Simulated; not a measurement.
# HfB2: stress in a strained cell

Aim: deform HfB2 (equal xx and yy strain of -3 %) and compute stress, forces and field gradients with LAPW, PAW and all-electron datasets made for the crystal.

Computed with an electronic-structure code (DFT PBEsol, scalar-relativistic, unless a step's input says otherwise).

## Step 1: Starting point

Symmetry: P6/mmm, No. 191, hexagonal system. The conventional cell has a = 3.140 Å, b = 3.140 Å, c = 3.480 Å, α = 90.00°, β = 90.00°, γ = 120.00°. Hf (site symmetry 6/mmm) has 12 B at 2.51 Å as nearest neighbours. B (site symmetry -6m2) is surrounded by 3 B at 1.81 Å and 6 Hf at 2.51 Å.

Structure file:

```
Hf B
1.0
     3.14000    0.00000    0.00000
    -1.57000    2.71932    0.00000
     0.00000    0.00000    3.48000
Hf B
1 2
Direct
  0.00000 0.00000 0.00000
  0.33333 0.66667 0.50000
  0.66667 0.33333 0.50000
```

Atoms are numbered in the order of the input: Hf1, B2, B3.

## Step 2: After the deformation

Space group P6/mmm before, P6/mmm after.

## Step 3: Full-potential LAPW

File input.yaml:

```yaml
crystal:
  lattice:
    - [3.0458000975, 0.0, 0.0]
    - [-1.5229000488, 2.6377402592, 0.0]
    - [0.0, 0.0, 3.48]
  atoms:
    - { symbol: Hf, position: [0.0, 0.0, 0.0] }
    - { symbol: B, position: [0.3333333333, 0.6666666667, 0.5] }
    - { symbol: B, position: [0.6666666667, 0.3333333333, 0.5] }
kpoints:
  mp_grid: { grid: [13, 13, 11] }
  band_path:
    path:
      - [0.0, 0.0, 0.0]
      - [0.5, 0.0, 0.0]
      - [0.3333333333, 0.3333333333, 0.0]
      - [0.0, 0.0, 0.0]
      - [0.0, 0.0, 0.5]
      - [0.5, 0.0, 0.5]
      - [0.3333333333, 0.3333333333, 0.5]
      - [0.0, 0.0, 0.5]
      - [0.5, 0.0, 0.5]
    npoints: 5
scf:
  occupations: { method: fermi_dirac, width: 0.05 }
hamiltonian:
  xc: pbesol
  pseudopotentials: { kind: all_electron, lapw: { basis_error: 0.0005 } }
output:
  forces: true
  stress: true
  eigenvalues: true
```

Launch:

```
$ dft run input.yaml --threads 1 --pin off --max-ram 6144MiB --backend cpu --events-out ev --progress --plain --runs-dir out
```

Log, cut to the lines that bear on the results:

```text
LAPW: plane waves up to 9.378 Å⁻¹, error target 5.0e-4 eV per atom; small_component_spin mean_spin; B in spheres of 0.879 Å, 5 of its electrons in bands, Dirac shells []; Hf in spheres of 1.355 Å, 42 of its electrons in bands, Dirac shells []
[...]
Pseudopotentials: kind: all_electron
Pseudopotential: Hf, LAPW, valence charge 42, Koelling and Harmon's equation, gaussian nucleus
Pseudopotential: B, LAPW, valence charge 5, Koelling and Harmon's equation, gaussian nucleus
Functional definition: PBEsol
[...]
Crystal: 3 atoms, lattice volume = 27.958 Å³
Basis set: ecut = 335.05367073136375 eV, 401 PW (Γ), exchange–correlation at level 2
Bands: 32, of which v1, the nominal top of the filled ones, is band 26 counted from 1 (25 counted from 0)
Symmetry: 24 space group operations
Space group: P6/mmm (ITA 191), of the structure as read, at distance tolerance 3.0e-5 Å
k-points: 126 of 1859
[...]
SCF iter   1: F=—  HF=-411477.496260 eV  |F-HF|=—  |Δ(HF+E_count)|=         —  Δρ=8.44e-2  dr2=3.72e0  ethr=7.14e-3  ⟨swp⟩=2.0  Hψ=25093  notcnv=0
[...]
the basis was enlarged: its passes take 278.6 KiB over the memory plan, 1 of 1 planned eigensolver slots
[...]
SCF iter   9: F=-411475.991231 eV  HF=-411475.991231 eV  |F-HF|=1.98e-9  |Δ(HF+E_count)|=   2.27e-8  Δρ=5.14e-6  dr2=8.08e-9  ethr=2.28e-10  ⟨swp⟩=2.0  Hψ=11476  notcnv=0
[...]
NSCF: frozen V_eff on 41 k-points
SCF converged after 9 iterations
Free energy (F): -411475.991231 eV
[...]
E sigma→0 (E₀):  -411475.990503 eV
Entropy (-TS):   -0.001456 eV (-0.485 meV/atom)
Fermi energy:    22.135464 eV
[...]
--- Forces (eV/Å), atoms counted from 1 ---
  atom   1  Hf    -0.00000000     0.00000000     0.00000000
  atom   2  B      0.00000000     0.00000000     0.00000000
  atom   3  B     -0.00000000    -0.00000000    -0.00000000
[...]
--- Stress (GPa, compression-positive) ---
       18.495833       0.000000      -0.000000
        0.000000      18.495833      -0.000000
       -0.000000      -0.000000       2.812591
  P = ⅓ Tr σ = 13.2681 GPa (132.681 kbar)
--- Band table (eV; the first three rows and the last of 126) ---
[...]
```

Wall time 38 s (1 thread of Intel Xeon Platinum 8488C (Sapphire Rapids), shared host); peak memory 0.6 GiB.

Read from it: pressure 13.27 GPa; no gap.

## Step 4: PAW on the default files

File input.yaml:

```yaml
crystal:
  lattice:
    - [3.0458000975, 0.0, 0.0]
    - [-1.5229000488, 2.6377402592, 0.0]
    - [0.0, 0.0, 3.48]
  atoms:
    - { symbol: Hf, position: [0.0, 0.0, 0.0] }
    - { symbol: B, position: [0.3333333333, 0.6666666667, 0.5] }
    - { symbol: B, position: [0.6666666667, 0.3333333333, 0.5] }
kpoints:
  mp_grid: { grid: [13, 13, 11] }
scf:
  occupations: { method: fermi_dirac, width: 0.05 }
hamiltonian:
  xc: pbesol
  pseudopotentials: { kind: paw }
output:
  forces: true
  stress: true
  eigenvalues: true
  efg: { contact_densities: true }
```

Launch:

```
$ dft run input.yaml --threads 1 --pin off --max-ram 6144MiB --backend cpu --events-out ev --progress --plain --runs-dir out
```

Log, cut to the lines that bear on the results:

```text
Hf: output.efg is read without spin–orbit coupling, which moves field gradients at and beside such atoms by some per cent and up to a factor of two; PAW files take it under magnetization.noncollinear and magnetization.spin_orbit
[...]
Pseudopotentials: kind: paw
Pseudopotential: Hf, paw, valence charge 26, recommended cutoff 420 eV (normal)
Pseudopotential: B, paw, valence charge 3, recommended cutoff 420 eV (normal)
[... 1 set-up line as earlier in the session ...]
[...]
Crystal: 3 atoms, lattice volume = 27.958 Å³
Basis set: ecut = 420 eV, 539 PW (Γ), exchange–correlation on 48×48×48 points (8 copies of the dense FFT grid, shifted against one another)
Bands: 20, of which v1, the nominal top of the filled ones, is band 16 counted from 1 (15 counted from 0)
[... 2 set-up lines as earlier in the session ...]
k-points: 126 of 1859
[...]
       18.457109       0.000000      -0.000000
        0.000000      18.457109      -0.000000
       -0.000000      -0.000000       2.675081
  P = ⅓ Tr σ = 13.1964 GPa (131.964 kbar)
--- PAW observables at the nuclei: V_zz in 10²¹ V/m², potentials from the cell's mean, atoms counted from 1 ---
  atom   1  Hf V_zz =   +12.030467   η = 0.0000   by run symmetry: allowed
            electrostatic potential = -14185.865823 V   contact ρ = 7519027.611622 e/Å³
  atom   2  B  V_zz =    +0.212944   η = 0.0000   by run symmetry: allowed
            electrostatic potential = -337.760514 V   contact ρ = 481.384388 e/Å³
  atom   3  B  V_zz =    +0.212944   η = 0.0000   by run symmetry: allowed
            electrostatic potential = -337.760514 V   contact ρ = 481.384388 e/Å³
--- Band table (eV; the first three rows and the last of 126) ---
  k-point 0: bands = ["-39.9085", "-8.8611", "-8.2164", "-8.2164", "7.5877", "10.1220", "10.1392", "10.1669", "10.1669", "10.1688", "10.1688", "10.2817", "18.3080", "18.7312", "18.8715", "18.8715", "25.9659", "25.9659", "26.3493", "26.3493"]
[...]
```

Run time: 4.7 s. Hardware: 1 thread of Intel Xeon Platinum 8488C (Sapphire Rapids), shared host; peak memory 0.47 GiB.

In short: pressure 13.20 GPa; no gap; Vzz Hf1 12.03 (η = 0.00), B2 0.21 (η = 0.00) (10²¹ V/m²).

## Step 5: All-electron PAW on datasets made for the crystal

Changes to input.yaml since step 4:

```diff
@@ -15,3 +15,3 @@
   xc: pbesol
-  pseudopotentials: { kind: paw }
+  pseudopotentials: { kind: all_electron, datasets: crystal }
 output:
```

Launch:

```
$ dft run input.yaml --threads 1 --pin off --max-ram 6144MiB --backend cpu --events-out ev --progress --plain --runs-dir out
```

Log, cut to the lines that bear on the results:

```text
[...]
Hf: output.efg is read without spin–orbit coupling, which moves field gradients at and beside such atoms by some per cent and up to a factor of two; PAW files take it under magnetization.noncollinear and magnetization.spin_orbit
[...]
[... 1 set-up line as earlier in the session ...]
Pseudopotential: Hf, paw, valence charge 26, recommended cutoff 420 eV (normal), Koelling and Harmon's equation, gaussian nucleus
Pseudopotential: B, paw, valence charge 3, recommended cutoff 420 eV (normal), Koelling and Harmon's equation, gaussian nucleus
[... 1 set-up line as earlier in the session ...]
[...]
Crystal: 3 atoms, lattice volume = 27.958 Å³
Basis set: ecut = 420 eV, 539 PW (Γ), exchange–correlation on 48×48×48 points (8 copies of the dense FFT grid, shifted against one another)
Bands: 20, of which v1, the nominal top of the filled ones, is band 16 counted from 1 (15 counted from 0)
[... 1 set-up line as earlier in the session ...]
[...]
       18.495652       0.000000      -0.000000
        0.000000      18.495652      -0.000000
       -0.000000      -0.000000       2.812040
  P = ⅓ Tr σ = 13.2678 GPa (132.678 kbar)
--- PAW observables at the nuclei: V_zz in 10²¹ V/m², potentials from the cell's mean, atoms counted from 1 ---
  atom   1  Hf V_zz =   +12.741315   η = 0.0000   by run symmetry: allowed
            electrostatic potential = -14183.206964 V   contact ρ = 7515514.591247 e/Å³
  atom   2  B  V_zz =    +0.240889   η = 0.0000   by run symmetry: allowed
            electrostatic potential = -336.991364 V   contact ρ = 481.407553 e/Å³
  atom   3  B  V_zz =    +0.240889   η = 0.0000   by run symmetry: allowed
            electrostatic potential = -336.991364 V   contact ρ = 481.407553 e/Å³
--- Band table (eV; the first three rows and the last of 126) ---
  k-point 0: bands = ["-39.4907", "-8.4390", "-7.7988", "-7.7988", "8.0060", "10.5442", "10.5563", "10.5870", "10.5870", "10.5904", "10.5904", "10.6987", "18.7258", "19.1498", "19.2856", "19.2856", "26.3866", "26.3866"]
[...]
```

Wall time 28 s (1 thread of Intel Xeon Platinum 8488C (Sapphire Rapids), shared host); peak memory 0.73 GiB.

In short: pressure 13.27 GPa; no gap; Vzz Hf1 12.74 (η = 0.00), B2 0.24 (η = 0.00) (10²¹ V/m²).

## Step 6: Stress and forces compared

Stress (GPa, compression positive):

```
          method     xx     yy    zz    yz    xz    xy
            LAPW  18.50  18.50  2.81  0.00  0.00  0.00
             PAW  18.46  18.46  2.68  0.00  0.00  0.00
crystal datasets  18.50  18.50  2.81  0.00  0.00  0.00
```

```
          method  pressure (GPa)  Vzz Hf1 (10²¹ V/m²)  Vzz B2 (10²¹ V/m²)  SCF cycles, all passes
            LAPW           13.27                    –                   –                       9
             PAW           13.20                12.03                0.21                       6
crystal datasets           13.27                12.74                0.24                      12
```

## Step 7: Summary of results

```
                                 quantity                                              value
                                 pressure  LAPW 13.27, PAW 13.20, crystal datasets 13.27 GPa
largest shear or deviatoric stress (LAPW)                                          10.46 GPa
```

The largest part of the stress beyond the pressure is 10.46 GPa in size, in the zz component; the atoms are carried along and not relaxed. No run of the undeformed cell stands beside it, so the pressure holds what the given cell had before the change. PAW: stress within 0.14 GPa of LAPW. Crystal datasets: stress within 0.01 GPa of LAPW. Spin-orbit coupling is left out, though the cell holds Hf; in elements this heavy it can shift bands and gaps by tenths of an eV.
